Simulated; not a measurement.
**AlN (P6_3mc): SCF with some post-processing from a Python script**

Aim: an SCF with some post-processing, for AlN (P6_3mc), run from a script.

The COD entry's cell or inner coordinates are ideal or old and differ from later refinements, so a difference from it is no clean test against experiment.

All numbers are computed with an electronic-structure code, driven from Python. Level of theory: DFT r2SCAN, plane waves, PAW.

**Experimental background.**

From “Structural and optical properties of self-assembled AlN nanowires grown on SiO2/Si substrates by molecular beam epitaxy”, 2024, arxiv:2402.00216, for a bulk crystal of AlN at 0 K: band gap 6.0343 eV (an exciton energy, a little under the gap).

The results are compared with them further down.

### 1 Starting point

Symmetry: P6_3mc, No. 186, hexagonal system. The conventional cell has a = 3.113 Å, b = 3.113 Å, c = 4.981 Å, α = 90.00°, β = 90.00°, γ = 120.00°. Al (site symmetry 3m) has 4 N at 1.89 Å in its first shell of neighbours. Around N (site symmetry 3m) lie 4 Al at 1.89 Å.

No structure file is read: the coordinates are typed or built in the script.

### 2 Script

The input, analyse_aln.py:

```python
import itertools
import logging
import sys
import warnings

import dft as az
import matplotlib.pyplot as plt
import numpy as np
from pymatgen.core import Structure

logging.basicConfig(stream=sys.stdout, format="%(levelname)s %(message)s")
logger = logging.getLogger("calc")
logger.setLevel(logging.INFO)


def main() -> None:
    warnings.simplefilter("ignore", az.DeckWarning)

    lattice = az.Lattice.of(
        (3.113, 0.0, 0.0),
        (-1.5565, 2.695937, 0.0),
        (0.0, 0.0, 4.981),
    )
    sites = [
        ("Al", (1 / 3, 2 / 3, 0.0)),
        ("Al", (2 / 3, 1 / 3, 0.5)),
        ("N", (1 / 3, 2 / 3, 0.38)),
        ("N", (2 / 3, 1 / 3, 0.88)),
    ]
    xtal = az.Crystal(lattice=lattice)
    for symbol, position in sites:
        xtal = xtal.atom(symbol, position)

    job = (
        xtal.calculation()
        .functional("r2scan")
        .basis(45 * az.Ry)
        .kpoints(12, 12, 6, center="gamma")
        .occupations("Fermi-Dirac", width=0.05)
        .density()
        .band_table()
    )
    outcome = job.run(threads=1)
    data = outcome.report

    logger.info(f"free energy      {data['free_energy_ev']:.5f} eV")
    logger.info(f"per atom         {data['free_energy_ev'] / len(outcome.lattice.sites):.5f} eV")
    logger.info(f"SCF iterations   {data['n_iterations']}  (converged: {data['converged']})")

    final = Structure(outcome.lattice.cell_ang, [s.symbol for s in outcome.lattice.sites], [s.position_frac for s in outcome.lattice.sites])
    for index, (site, neighbours) in enumerate(zip(final, final.get_all_neighbors(5.5))):
        first = min(n.nn_distance for n in neighbours)
        shell = [n for n in neighbours if n.nn_distance < 1.2 * first]
        mean = sum(n.nn_distance for n in shell) / len(shell)
        logger.info(f"atom {index} {site.specie.symbol}: {len(shell)} neighbours within 1.2 of the shortest distance, mean {mean:.3f} A")

    field = sum(channel.density_e_per_ang3 for channel in outcome.density().channels[:2])
    fig, ax = plt.subplots(figsize=(4, 3.4))
    shown = ax.imshow(np.log10(np.clip(field[:, :, 0].T, 1e-3, None)), origin="lower", extent=(0, 1, 0, 1))
    fig.colorbar(shown, label="log10 density (e/A^3)")
    ax.set(xlabel="fraction of grid vector 1", ylabel="fraction of grid vector 2")
    fig.savefig("density_plane.png", dpi=100)
    logger.info(f"plane through the origin: {field[:, :, 0].min():.4f} to {field[:, :, 0].max():.4f} e/A^3")

    table = np.array(data["eigenvalues_ev"]) - data["fermi_energy_ev"]
    filling = np.array(data["occupations"])
    weights = np.tile(data["kweights"], len(table) // len(data["kweights"]))
    logger.info("band   lowest  highest (eV from E_F)  electrons")
    for band in range(table.shape[1]):
        if table[:, band].max() > -12:
            logger.info(f"{band + 1:4d} {table[:, band].min():8.3f} {table[:, band].max():8.3f} {weights @ filling[:, band]:18.4f}")
    print("electrons counted from the table:", round(float(weights @ filling.sum(axis=1)), 5))

    rho = outcome.density()
    total = sum(channel.density_e_per_ang3 for channel in rho.channels[:2])
    grid_cell = np.asarray(rho.fft_grid_basis) @ outcome.lattice.cell_ang
    mesh = np.stack(np.meshgrid(*[np.arange(n) / n for n in rho.dims], indexing="ij"), axis=-1)
    for site in outcome.lattice.sites:
        offset = mesh - site.position_ang @ np.linalg.inv(grid_cell)
        offset -= offset.round()
        distance = np.min([np.linalg.norm((offset + shift) @ grid_cell, axis=-1) for shift in itertools.product((-1, 0, 1), repeat=3)], axis=0)
        inside = [total[distance < radius].sum() * rho.cell_volume_ang3 / total.size for radius in (0.8, 1.0, 1.2)]
        print(site.symbol, "electrons within 0.8, 1.0, 1.2 A:", np.round(inside, 2))

    levels = np.array(data["eigenvalues_ev"])
    filled = round(data["n_electrons"] / 2)
    top, bottom = levels[:, filled - 1], levels[:, filled]
    print("top of band", filled, "at k =", data["kpoints_frac"][top.argmax()], f"{top.max():.4f} eV")
    print("bottom of band", filled + 1, "at k =", data["kpoints_frac"][bottom.argmin()], f"{bottom.min():.4f} eV")
    logger.info(f"gap by band count {bottom.min() - top.max():.3f} eV, least direct gap {(bottom - top).min():.3f} eV")


if __name__ == "__main__":
    main()
```

### 3 What the engine is handed

The engine receives this input:

```yaml
crystal:
  lattice:
    - [3.113, 0.0, 0.0]
    - [-1.5565, 2.695937, 0.0]
    - [0.0, 0.0, 4.981]
  atoms:
    - { symbol: Al, position: [0.3333333333333333, 0.6666666666666666, 0.0] }
    - { symbol: Al, position: [0.6666666666666666, 0.3333333333333333, 0.5] }
    - { symbol: "N", position: [0.3333333333333333, 0.6666666666666666, 0.38] }
    - { symbol: "N", position: [0.6666666666666666, 0.3333333333333333, 0.88] }
basis:
  ecutwfc: 612.25619053473
kpoints:
  mp_grid:
    grid: [12, 12, 6]
    shift: [0.0, 0.0, 0.0]
hamiltonian:
  xc: r2scan
scf:
  occupations:
    method: fermi_dirac
    width: 0.05
output:
  write_density: true
  eigenvalues: true
```

### 4 Launch

Command:

```console
python analyse_aln.py
```

The program printed:

```text
INFO free energy      -1856.97267 eV
INFO per atom         -464.24317 eV
INFO SCF iterations   7  (converged: True)
INFO atom 0 Al: 4 neighbours within 1.2 of the shortest distance, mean 1.894 A
INFO atom 1 Al: 4 neighbours within 1.2 of the shortest distance, mean 1.894 A
INFO atom 2 N: 4 neighbours within 1.2 of the shortest distance, mean 1.894 A
INFO atom 3 N: 4 neighbours within 1.2 of the shortest distance, mean 1.894 A
INFO plane through the origin: 0.0542 to 1.6126 e/A^3
INFO band   lowest  highest (eV from E_F)  electrons
INFO    3   -8.500   -5.823             2.0000
INFO    4   -8.092   -3.283             2.0000
INFO    5   -6.862   -3.002             2.0000
INFO    6   -6.344   -2.660             2.0000
INFO    7   -4.864   -2.660             2.0000
INFO    8   -4.864   -2.469             2.0000
INFO    9    2.390    5.684             0.0000
INFO   10    3.533    6.680             0.0000
INFO   11    6.193    9.101             0.0000
INFO   12    6.193    9.562             0.0000
electrons counted from the table: 16.0
Al electrons within 0.8, 1.0, 1.2 A: [0.3  0.82 1.82]
Al electrons within 0.8, 1.0, 1.2 A: [0.3  0.83 1.79]
N electrons within 0.8, 1.0, 1.2 A: [3.82 5.1  6.14]
N electrons within 0.8, 1.0, 1.2 A: [3.8  5.1  6.14]
top of band 8 at k = [0.0, 0.0, 0.0] 6.8587 eV
bottom of band 9 at k = [0.0, 0.0, 0.0] 11.7176 eV
INFO gap by band count 4.859 eV, least direct gap 4.859 eV
```

Run time: 12 s. Hardware: 1 thread of Arm Neoverse V2, shared host; peak memory 0.56 GiB.

### 5 The run's own record

From the engine's report, whether the script printed it or not:

| item | value |
| --- | --- |
| SCF cycles in all | 7 |
| k-points solved | 76 |
| plane waves | 1437 |
| bands | 12 |
| valence electrons | 16 |
| free energy (eV) | -1856.97267 |
| Fermi level (eV) | 9.328 |
| lowest empty less highest filled level on the mesh, by band count (eV) | 4.859 |

### 6 Summary of results

| quantity | value |
| --- | --- |
| free energy | -1856.9727 eV (-464.2432 eV/atom) |
| gap on the mesh | 4.86 eV |

**Reading.** On the mesh the gap is 4.86 eV; the true edges may lie between its points. Measured gap of AlN: 6.0343 eV (an exciton energy, a little under the gap; 0 K; quoted in “Structural and optical properties of self-assembled AlN nanowires grown on SiO2/Si substrates by molecular beam epitaxy”, 2024, arxiv:2402.00216). This calculation gives 4.86 eV (-19.5 %). 2 values of this kind are on record (6.034 to 6.0343 eV); this one was drawn at random. Semilocal functionals underestimate gaps, which is the main cause of such a shortfall; excitons and temperature, left out, lower measured gaps and so can't explain it. What to keep in mind:
- Of the deposited cell: the entry's cell lengths or inner coordinates differ somewhat from later room-temperature determinations.
- In a crystal with a gap the Fermi level's place inside it depends on smearing and mesh.
- Grid values close to the nuclei reflect the PAW or pseudopotential construction, not the all-electron fields.
- Gaps and levels are Kohn-Sham values on a finite set of k-points.
